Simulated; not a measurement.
# TaO+ (quintet): PBE, BLYP, r2SCAN, B97M-V, PBE0, B3LYP, wB97M-V, B2PLYP over vertical gaps between states, def2-QZVPP

How well do these functionals follow the top wave-function level for TaO+ (quintet) over vertical gaps between states?

Program: an electronic-structure code, Gaussian basis. Level of theory: def2-QZVPP, all electrons in the functionals, frozen cores in the correlation of double hybrids and RPA. These are calculated values, not measurements.

Plan: PBE, BLYP, r2SCAN, B97M-V, PBE0, B3LYP, wB97M-V, B2PLYP, at charge 1, quintet; charge 1, triplet; charge 1, septet.

**1. The geometry**

The geometry is a PBE0/def2-TZVP stationary point (not a proven minimum). No spin-orbit coupling is included. Elements past krypton take def2 core potentials.

2 atoms, charge 1, spin multiplicity 5.

Atoms are counted from 1 here; the program's logs count them from 0.

Bond lengths: Ta1–O2 1.864 Å.

No dispersion term is added; B97M-V, wB97M-V hold VV10 nonlocal correlation. B3LYP takes the VWN-RPA correlation.

The geometry shown and the zero of energy belong to the point charge 1, quintet. The yardstick, UCCSD(T), and other wave-function levels (R restricted, U unrestricted, valence and pair active spaces) come from earlier runs.

**2. PBE, charge 1, quintet**

File in.yaml:

```yaml
crystal:
  periodic: [false, false, false]
  atoms:
    - {symbol: Ta, position_ang: [0.000000, 0.000000, 0.000000]}
    - {symbol: O, position_ang: [0.000000, 0.000000, 1.864200]}
basis:
  gaussian: {orbitals: "def2-QZVPP.json"}
total_charge: 1
magnetization: {spin_polarized: true, initial_magnetization: 4}
hamiltonian: {xc: {name: PBE}}
output: {orbitals: {seedname: orbitals}}
```

Command:

```sh
$ dft run in.yaml --threads 2 --pin off --events-out ev --progress --plain --max-ram 24576MiB --backend cuda --devices 0, --max-vram 18GiB
```

The program printed:

```text
Functional definition: PBE
  name "PBE"
  cite "Perdew, Burke & Ernzerhof, Phys. Rev. Lett. 77, 3865 (1996) doi:10.1103/PhysRevLett.77.3865"
  parent pbe
  parameter kappa = 0.804
  parameter beta = 0.06672455060314922
  exchange = pbe_x(kappa = kappa, mu = beta*pi^2/3)
  correlation = pbe_c(beta = beta)
568 factors; their error is unknown
mean field evaluation 1: about -3566.6807 eV, gradient 6.8e1 eV
mean field evaluation 2: about -3355.4316 eV, gradient 1.6e2 eV
mean field evaluation 4: about -3584.6013 eV, gradient 1.5e1 eV
mean field evaluation 8: about -3585.6435 eV, gradient 4.5e-2 eV
mean field evaluation 16: about -3585.6401 eV, gradient 2.7e-5 eV
mean field evaluation 32: about -3583.5067 eV, gradient 1.0e-6 eV
mean field evaluation 64: about -3584.7381 eV, gradient 2.1e-1 eV
mean field evaluation 96: about -3584.7972 eV, gradient 6.8e-1 eV
mean field evaluation 128: about -3583.7001 eV, gradient 1.2e1 eV
mean field evaluation 160: about -3584.6542 eV, gradient 3.9e-1 eV
mean field -3585.64007138 eV, -131.7698421892 hartree, gradient 5.5e-6 eV, S^2 6.003464; 13 other end points of the search recorded, 0 dependent functions left out
reference -3585.64010890 eV, -131.7698435677 hartree; 12, 8 occupied and 126, 130 virtual orbitals, 568 factors
Total energy: -3585.64010890 eV, -131.7698435677 hartree
```

It took 6 s on 1 × H100 (card shared with other runs) with 2 threads of AMD EPYC 7R13, shared host; peak host memory 0.79 GiB.

From the report: ⟨S²⟩ of the determinant 6.003 (pure quintet: 6.00).

**3. PBE, charge 1, triplet**

Changes to in.yaml since step 2:

```diff
@@ -8,3 +8,3 @@
 total_charge: 1
-magnetization: {spin_polarized: true, initial_magnetization: 4}
+magnetization: {spin_polarized: true, initial_magnetization: 2}
 hamiltonian: {xc: {name: PBE}}
```

Launched as before.

The program printed:

```text
Functional definition: PBE
  name "PBE"
  cite "Perdew, Burke & Ernzerhof, Phys. Rev. Lett. 77, 3865 (1996) doi:10.1103/PhysRevLett.77.3865"
  parent pbe
  parameter kappa = 0.804
  parameter beta = 0.06672455060314922
  exchange = pbe_x(kappa = kappa, mu = beta*pi^2/3)
  correlation = pbe_c(beta = beta)
568 factors; their error is unknown
mean field evaluation 1: about -3543.4299 eV, gradient 1.0e2 eV
mean field evaluation 2: about -3145.4088 eV, gradient 1.7e2 eV
mean field evaluation 4: about -3573.6093 eV, gradient 6.2e1 eV
mean field evaluation 8: about -3588.1286 eV, gradient 1.2e1 eV
mean field evaluation 16: about -3588.6392 eV, gradient 9.0e-4 eV
mean field evaluation 32: about -3588.5862 eV, gradient 3.7e0 eV
mean field evaluation 64: about -3588.6394 eV, gradient 2.5e-2 eV
mean field evaluation 96: about -3588.5561 eV, gradient 2.4e0 eV
mean field -3588.63918433 eV, -131.8800575571 hartree, gradient 9.9e-6 eV, S^2 2.036540; 8 other end points of the search recorded, 0 dependent functions left out
reference -3588.63922055 eV, -131.8800588881 hartree; 11, 9 occupied and 127, 129 virtual orbitals, 568 factors
Total energy: -3588.63922055 eV, -131.8800588881 hartree
```

Run time: 3.4 s. Hardware: 1 × H100 (card shared with other runs) with 2 threads of AMD EPYC 7R13, shared host; peak host memory 0.78 GiB.

From the report: ⟨S²⟩ of the determinant 2.037 (pure triplet: 2.00).

From charge 1, quintet: -289.4 kJ/mol.

**4. PBE, charge 1, septet**

Changes to in.yaml since step 3:

```diff
@@ -8,3 +8,3 @@
 total_charge: 1
-magnetization: {spin_polarized: true, initial_magnetization: 2}
+magnetization: {spin_polarized: true, initial_magnetization: 6}
 hamiltonian: {xc: {name: PBE}}
```

Same command.

The program printed (excerpt; [...] marks lines left out):

```text
Functional definition: PBE
  name "PBE"
  cite "Perdew, Burke & Ernzerhof, Phys. Rev. Lett. 77, 3865 (1996) doi:10.1103/PhysRevLett.77.3865"
  parent pbe
[...]
568 factors; their error is unknown
[...]
mean field -3579.87599011 eV, -131.5580161095 hartree, gradient 2.6e-6 eV, S^2 12.003220; 12 other end points of the search recorded, 0 dependent functions left out
reference -3579.87603214 eV, -131.5580176541 hartree; 13, 7 occupied and 125, 131 virtual orbitals, 568 factors
Total energy: -3579.87603214 eV, -131.5580176541 hartree
```

Wall time 16 s (1 × H100 (card shared with other runs) with 2 threads of AMD EPYC 7R13, shared host); peak host memory 0.79 GiB.

From the report: ⟨S²⟩ of the determinant 12.003 (pure septet: 12.00).

From charge 1, quintet: +556.1 kJ/mol.

**5. BLYP, charge 1, quintet**

Changes to in.yaml since step 4:

```diff
@@ -8,4 +8,3 @@
 total_charge: 1
-magnetization: {spin_polarized: true, initial_magnetization: 6}
-hamiltonian: {xc: {name: PBE}}
-output: {orbitals: {seedname: orbitals}}
+magnetization: {spin_polarized: true, initial_magnetization: 4}
+hamiltonian: {xc: {name: BLYP}}
```

Same command.

The program printed (excerpt; [...] marks lines left out):

```text
Functional definition: BLYP
  name "BLYP"
  cite "Becke, Phys. Rev. A 38, 3098 (1988) doi:10.1103/PhysRevA.38.3098"
  cite "Lee, Yang & Parr, Phys. Rev. B 37, 785 (1988) doi:10.1103/PhysRevB.37.785"
[...]
568 factors; their error is unknown
[...]
mean field -3586.45911480 eV, -131.7999414795 hartree, gradient 2.4e-6 eV, S^2 6.002122; 13 other end points of the search recorded, 0 dependent functions left out
reference -3586.45935787 eV, -131.7999504121 hartree; 12, 8 occupied and 126, 130 virtual orbitals, 568 factors
Total energy: -3586.45935787 eV, -131.7999504121 hartree
```

Wall time 5.5 s (1 × H100 (card shared with other runs) with 2 threads of AMD EPYC 7R13, shared host); peak host memory 0.8 GiB.

From the report: ⟨S²⟩ of the determinant 6.002 (pure quintet: 6.00).

**6. BLYP, charge 1, triplet**

Changes to in.yaml since step 5:

```diff
@@ -8,3 +8,3 @@
 total_charge: 1
-magnetization: {spin_polarized: true, initial_magnetization: 4}
+magnetization: {spin_polarized: true, initial_magnetization: 2}
 hamiltonian: {xc: {name: BLYP}}
```

Same command.

The program printed (excerpt; [...] marks lines left out):

```text
Functional definition: BLYP
  name "BLYP"
  cite "Becke, Phys. Rev. A 38, 3098 (1988) doi:10.1103/PhysRevA.38.3098"
  cite "Lee, Yang & Parr, Phys. Rev. B 37, 785 (1988) doi:10.1103/PhysRevB.37.785"
[...]
568 factors; their error is unknown
[...]
mean field -3589.59277399 eV, -131.9151013309 hartree, gradient 1.9e-5 eV, S^2 2.020242; 8 other end points of the search recorded, 0 dependent functions left out
reference -3589.59301803 eV, -131.9151102989 hartree; 11, 9 occupied and 127, 129 virtual orbitals, 568 factors
Total energy: -3589.59301803 eV, -131.9151102989 hartree
```

Wall time 3.8 s (1 × H100 (card shared with other runs) with 2 threads of AMD EPYC 7R13, shared host); peak host memory 0.79 GiB.

From the report: ⟨S²⟩ of the determinant 2.020 (pure triplet: 2.00).

From charge 1, quintet: -302.4 kJ/mol.

**7. BLYP, charge 1, septet**

Changes to in.yaml since step 6:

```diff
@@ -8,3 +8,3 @@
 total_charge: 1
-magnetization: {spin_polarized: true, initial_magnetization: 2}
+magnetization: {spin_polarized: true, initial_magnetization: 6}
 hamiltonian: {xc: {name: BLYP}}
```

Launched as before.

The program printed (excerpt; [...] marks lines left out):

```text
Functional definition: BLYP
  name "BLYP"
  cite "Becke, Phys. Rev. A 38, 3098 (1988) doi:10.1103/PhysRevA.38.3098"
  cite "Lee, Yang & Parr, Phys. Rev. B 37, 785 (1988) doi:10.1103/PhysRevB.37.785"
[...]
568 factors; their error is unknown
[...]
mean field -3580.47932894 eV, -131.5801884024 hartree, gradient 8.6e-6 eV, S^2 12.002917; 17 other end points of the search recorded, 0 dependent functions left out
reference -3580.47958302 eV, -131.5801977396 hartree; 13, 7 occupied and 125, 131 virtual orbitals, 568 factors
Total energy: -3580.47958302 eV, -131.5801977396 hartree
```

Run time: 37 s. Hardware: 1 × H100 (card shared with other runs) with 2 threads of AMD EPYC 7R13, shared host; peak host memory 0.8 GiB.

From the report: ⟨S²⟩ of the determinant 12.003 (pure septet: 12.00).

From charge 1, quintet: +577.0 kJ/mol.

**8. r2SCAN, charge 1, quintet**

Changes to in.yaml since step 7:

```diff
@@ -8,3 +8,3 @@
 total_charge: 1
-magnetization: {spin_polarized: true, initial_magnetization: 6}
-hamiltonian: {xc: {name: BLYP}}
+magnetization: {spin_polarized: true, initial_magnetization: 4}
+hamiltonian: {xc: {name: r2SCAN}}
```

The command is unchanged.

The program printed (excerpt; [...] marks lines left out):

```text
Functional definition: r2SCAN
  name "r2SCAN"
  cite "Furness, Kaplan, Ning, Perdew & Sun, J. Phys. Chem. Lett. 11, 8208 (2020) doi:10.1021/acs.jpclett.0c02405"
  cite "Furness, Kaplan, Ning, Perdew & Sun, J. Phys. Chem. Lett. 11, 9248 (2020) doi:10.1021/acs.jpclett.0c03077"
  parent r2scan
[...]
568 factors; their error is unknown
[...]
mean field -3586.98069286 eV, -131.8191091197 hartree, gradient 2.6e-6 eV, S^2 6.006127; 27 other end points of the search recorded, 0 dependent functions left out
reference -3586.98070483 eV, -131.8191095598 hartree; 12, 8 occupied and 126, 130 virtual orbitals, 568 factors
Total energy: -3586.98070483 eV, -131.8191095598 hartree
```

Run time: 12 s. Hardware: 1 × H100 (card shared with other runs) with 2 threads of AMD EPYC 7R13, shared host; peak host memory 0.84 GiB.

From the report: ⟨S²⟩ of the determinant 6.006 (pure quintet: 6.00).

**9. r2SCAN, charge 1, triplet**

Changes to in.yaml since step 8:

```diff
@@ -8,3 +8,3 @@
 total_charge: 1
-magnetization: {spin_polarized: true, initial_magnetization: 4}
+magnetization: {spin_polarized: true, initial_magnetization: 2}
 hamiltonian: {xc: {name: r2SCAN}}
```

The command is unchanged.

The program printed (excerpt; [...] marks lines left out):

```text
Functional definition: r2SCAN
  name "r2SCAN"
  cite "Furness, Kaplan, Ning, Perdew & Sun, J. Phys. Chem. Lett. 11, 8208 (2020) doi:10.1021/acs.jpclett.0c02405"
  cite "Furness, Kaplan, Ning, Perdew & Sun, J. Phys. Chem. Lett. 11, 9248 (2020) doi:10.1021/acs.jpclett.0c03077"
  parent r2scan
[...]
568 factors; their error is unknown
[...]
mean field -3589.53218696 eV, -131.9128747984 hartree, gradient 1.6e-5 eV, S^2 2.080478; 6 other end points of the search recorded, 0 dependent functions left out
reference -3589.53219897 eV, -131.9128752397 hartree; 11, 9 occupied and 127, 129 virtual orbitals, 568 factors
Total energy: -3589.53219897 eV, -131.9128752397 hartree
```

Wall time 4.8 s (1 × H100 (card shared with other runs) with 2 threads of AMD EPYC 7R13, shared host); peak host memory 0.82 GiB.

From the report: ⟨S²⟩ of the determinant 2.080 (pure triplet: 2.00).

From charge 1, quintet: -246.2 kJ/mol.

**10. r2SCAN, charge 1, septet**

Changes to in.yaml since step 9:

```diff
@@ -8,3 +8,3 @@
 total_charge: 1
-magnetization: {spin_polarized: true, initial_magnetization: 2}
+magnetization: {spin_polarized: true, initial_magnetization: 6}
 hamiltonian: {xc: {name: r2SCAN}}
```

The command is unchanged.

The program printed (excerpt; [...] marks lines left out):

```text
Functional definition: r2SCAN
  name "r2SCAN"
  cite "Furness, Kaplan, Ning, Perdew & Sun, J. Phys. Chem. Lett. 11, 8208 (2020) doi:10.1021/acs.jpclett.0c02405"
  cite "Furness, Kaplan, Ning, Perdew & Sun, J. Phys. Chem. Lett. 11, 9248 (2020) doi:10.1021/acs.jpclett.0c03077"
  parent r2scan
[...]
568 factors; their error is unknown
[...]
mean field -3581.52317719 eV, -131.6185491182 hartree, gradient 1.5e-6 eV, S^2 12.006592; 13 other end points of the search recorded, 0 dependent functions left out
reference -3581.52318995 eV, -131.6185495869 hartree; 13, 7 occupied and 125, 131 virtual orbitals, 568 factors
Total energy: -3581.52318995 eV, -131.6185495869 hartree
```

Wall time 23 s (1 × H100 (card shared with other runs) with 2 threads of AMD EPYC 7R13, shared host); peak host memory 0.85 GiB.

From the report: ⟨S²⟩ of the determinant 12.007 (pure septet: 12.00).

From charge 1, quintet: +526.6 kJ/mol.

**11. B97M-V, charge 1, quintet**

Changes to in.yaml since step 10:

```diff
@@ -8,3 +8,3 @@
 total_charge: 1
-magnetization: {spin_polarized: true, initial_magnetization: 6}
-hamiltonian: {xc: {name: r2SCAN}}
+magnetization: {spin_polarized: true, initial_magnetization: 4}
+hamiltonian: {xc: {name: B97M-V}}
```

Same command.

The program printed (excerpt; [...] marks lines left out):

```text
Functional definition: B97M-V
  name "B97M-V"
  cite "Mardirossian & Head-Gordon, J. Chem. Phys. 142, 074111 (2015) doi:10.1063/1.4907719"
  cite "Becke, J. Chem. Phys. 107, 8554 (1997) doi:10.1063/1.475007"
  cite "Vydrov & Van Voorhis, J. Chem. Phys. 133, 244103 (2010) doi:10.1063/1.3521275"
  # Of w^i u^j: cxij and so on, Table III.
[...]
  gx(w, u) = cx00 + cx01*u + cx02*u^2 + (cx10 + cx11*u)*w
  gss(w, u) = css00 + css02*u^2 + css10*w + (css32*w^3 + css42*w^4)*u^2
  gos(w, u) = cos00 + cos01*u + cos03*u^3 + cos10*w + cos32*w^3*u^2
[...]
      + integral(e_c_pw_mod_opposite_spin*gos(b97_w_opposite, b97_u_opposite)) + vv10(b, c)
568 factors; their error is unknown
[...]
mean field -3586.37439368 eV, -131.7968280360 hartree, gradient 7.7e-6 eV, S^2 6.005777; 26 other end points of the search recorded, 0 dependent functions left out
reference -3586.37444887 eV, -131.7968300640 hartree; 12, 8 occupied and 126, 130 virtual orbitals, 568 factors
Total energy: -3586.37444887 eV, -131.7968300640 hartree
```

It took 15 s on 1 × H100 (card shared with other runs) with 2 threads of AMD EPYC 7R13, shared host; peak host memory 0.93 GiB.

From the report: ⟨S²⟩ of the determinant 6.006 (pure quintet: 6.00).

**12. B97M-V, charge 1, triplet**

Changes to in.yaml since step 11:

```diff
@@ -8,3 +8,3 @@
 total_charge: 1
-magnetization: {spin_polarized: true, initial_magnetization: 4}
+magnetization: {spin_polarized: true, initial_magnetization: 2}
 hamiltonian: {xc: {name: B97M-V}}
```

The command is unchanged.

The program printed (excerpt; [...] marks lines left out):

```text
Functional definition: B97M-V
  name "B97M-V"
  cite "Mardirossian & Head-Gordon, J. Chem. Phys. 142, 074111 (2015) doi:10.1063/1.4907719"
  cite "Becke, J. Chem. Phys. 107, 8554 (1997) doi:10.1063/1.475007"
  cite "Vydrov & Van Voorhis, J. Chem. Phys. 133, 244103 (2010) doi:10.1063/1.3521275"
  # Of w^i u^j: cxij and so on, Table III.
[...]
  gx(w, u) = cx00 + cx01*u + cx02*u^2 + (cx10 + cx11*u)*w
  gss(w, u) = css00 + css02*u^2 + css10*w + (css32*w^3 + css42*w^4)*u^2
  gos(w, u) = cos00 + cos01*u + cos03*u^3 + cos10*w + cos32*w^3*u^2
[...]
      + integral(e_c_pw_mod_opposite_spin*gos(b97_w_opposite, b97_u_opposite)) + vv10(b, c)
568 factors; their error is unknown
[...]
mean field -3589.03845501 eV, -131.8947304840 hartree, gradient 3.3e-5 eV, S^2 2.080535; 4 other end points of the search recorded, 0 dependent functions left out
reference -3589.03850796 eV, -131.8947324299 hartree; 11, 9 occupied and 127, 129 virtual orbitals, 568 factors
Total energy: -3589.03850796 eV, -131.8947324299 hartree
```

It took 6 s on 1 × H100 (card shared with other runs) with 2 threads of AMD EPYC 7R13, shared host; peak host memory 0.91 GiB.

From the report: ⟨S²⟩ of the determinant 2.081 (pure triplet: 2.00).

From charge 1, quintet: -257.0 kJ/mol.

**13. B97M-V, charge 1, septet**

Changes to in.yaml since step 12:

```diff
@@ -8,3 +8,3 @@
 total_charge: 1
-magnetization: {spin_polarized: true, initial_magnetization: 2}
+magnetization: {spin_polarized: true, initial_magnetization: 6}
 hamiltonian: {xc: {name: B97M-V}}
```

Launched as before.

The program printed (excerpt; [...] marks lines left out):

```text
Functional definition: B97M-V
  name "B97M-V"
  cite "Mardirossian & Head-Gordon, J. Chem. Phys. 142, 074111 (2015) doi:10.1063/1.4907719"
  cite "Becke, J. Chem. Phys. 107, 8554 (1997) doi:10.1063/1.475007"
  cite "Vydrov & Van Voorhis, J. Chem. Phys. 133, 244103 (2010) doi:10.1063/1.3521275"
  # Of w^i u^j: cxij and so on, Table III.
[...]
  gx(w, u) = cx00 + cx01*u + cx02*u^2 + (cx10 + cx11*u)*w
  gss(w, u) = css00 + css02*u^2 + css10*w + (css32*w^3 + css42*w^4)*u^2
  gos(w, u) = cos00 + cos01*u + cos03*u^3 + cos10*w + cos32*w^3*u^2
[...]
      + integral(e_c_pw_mod_opposite_spin*gos(b97_w_opposite, b97_u_opposite)) + vv10(b, c)
568 factors; their error is unknown
[...]
mean field -3580.89430587 eV, -131.5954385236 hartree, gradient 9.4e-6 eV, S^2 12.006155; 15 other end points of the search recorded, 0 dependent functions left out
reference -3580.89437081 eV, -131.5954409099 hartree; 13, 7 occupied and 125, 131 virtual orbitals, 568 factors
Total energy: -3580.89437081 eV, -131.5954409099 hartree
```

Wall time 21 s (1 × H100 (card shared with other runs) with 2 threads of AMD EPYC 7R13, shared host); peak host memory 0.93 GiB.

From the report: ⟨S²⟩ of the determinant 12.006 (pure septet: 12.00).

From charge 1, quintet: +528.7 kJ/mol.

**14. PBE0, charge 1, quintet**

Changes to in.yaml since step 13:

```diff
@@ -8,3 +8,4 @@
 total_charge: 1
-magnetization: {spin_polarized: true, initial_magnetization: 6}
-hamiltonian: {xc: {name: B97M-V}}
+magnetization: {spin_polarized: true, initial_magnetization: 4}
+hamiltonian: {xc: {name: PBE0}}
+output: {orbitals: {seedname: orbitals}}
```

The command is unchanged.

The program printed (excerpt; [...] marks lines left out):

```text
Functional definition: PBE0
  name "PBE0"
  cite "Adamo & Barone, J. Chem. Phys. 110, 6158 (1999) doi:10.1063/1.478522"
  cite "Perdew, Burke & Ernzerhof, Phys. Rev. Lett. 77, 3865 (1996) doi:10.1103/PhysRevLett.77.3865"
  parent pbe
[...]
647 factors; their error is unknown
[...]
mean field -3584.57736137 eV, -131.7307883166 hartree, gradient 1.7e-6 eV, S^2 6.003964; 17 other end points of the search recorded, 0 dependent functions left out
reference -3584.57738868 eV, -131.7307893203 hartree; 12, 8 occupied and 126, 130 virtual orbitals, 647 factors
Total energy: -3584.57738868 eV, -131.7307893203 hartree
```

Wall time 5.5 s (1 × H100 (card shared with other runs) with 2 threads of AMD EPYC 7R13, shared host); peak host memory 0.82 GiB.

From the report: ⟨S²⟩ of the determinant 6.004 (pure quintet: 6.00).

**15. PBE0, charge 1, triplet**

Changes to in.yaml since step 14:

```diff
@@ -8,3 +8,3 @@
 total_charge: 1
-magnetization: {spin_polarized: true, initial_magnetization: 4}
+magnetization: {spin_polarized: true, initial_magnetization: 2}
 hamiltonian: {xc: {name: PBE0}}
```

Launched as before.

The program printed (excerpt; [...] marks lines left out):

```text
Functional definition: PBE0
  name "PBE0"
  cite "Adamo & Barone, J. Chem. Phys. 110, 6158 (1999) doi:10.1063/1.478522"
  cite "Perdew, Burke & Ernzerhof, Phys. Rev. Lett. 77, 3865 (1996) doi:10.1103/PhysRevLett.77.3865"
  parent pbe
[...]
647 factors; their error is unknown
[...]
mean field -3586.93618843 eV, -131.8174736120 hartree, gradient 1.0e-5 eV, S^2 2.080369; 4 other end points of the search recorded, 0 dependent functions left out
reference -3586.93621499 eV, -131.8174745881 hartree; 11, 9 occupied and 127, 129 virtual orbitals, 647 factors
Total energy: -3586.93621499 eV, -131.8174745881 hartree
```

It took 3.2 s on 1 × H100 (card shared with other runs) with 2 threads of AMD EPYC 7R13, shared host; peak host memory 0.81 GiB.

From the report: ⟨S²⟩ of the determinant 2.080 (pure triplet: 2.00).

From charge 1, quintet: -227.6 kJ/mol.

**16. PBE0, charge 1, septet**

Changes to in.yaml since step 15:

```diff
@@ -8,3 +8,3 @@
 total_charge: 1
-magnetization: {spin_polarized: true, initial_magnetization: 2}
+magnetization: {spin_polarized: true, initial_magnetization: 6}
 hamiltonian: {xc: {name: PBE0}}
```

Launched as before.

The program printed (excerpt; [...] marks lines left out):

```text
Functional definition: PBE0
  name "PBE0"
  cite "Adamo & Barone, J. Chem. Phys. 110, 6158 (1999) doi:10.1063/1.478522"
  cite "Perdew, Burke & Ernzerhof, Phys. Rev. Lett. 77, 3865 (1996) doi:10.1103/PhysRevLett.77.3865"
  parent pbe
[...]
647 factors; their error is unknown
[...]
mean field -3579.26829167 eV, -131.5356836037 hartree, gradient 2.1e-6 eV, S^2 12.004483; 5 other end points of the search recorded, 0 dependent functions left out
reference -3579.26832255 eV, -131.5356847386 hartree; 13, 7 occupied and 125, 131 virtual orbitals, 647 factors
Total energy: -3579.26832255 eV, -131.5356847386 hartree
```

It took 7.5 s on 1 × H100 (card shared with other runs) with 2 threads of AMD EPYC 7R13, shared host; peak host memory 0.81 GiB.

From the report: ⟨S²⟩ of the determinant 12.004 (pure septet: 12.00).

From charge 1, quintet: +512.2 kJ/mol.

[end of part 1 of 2]
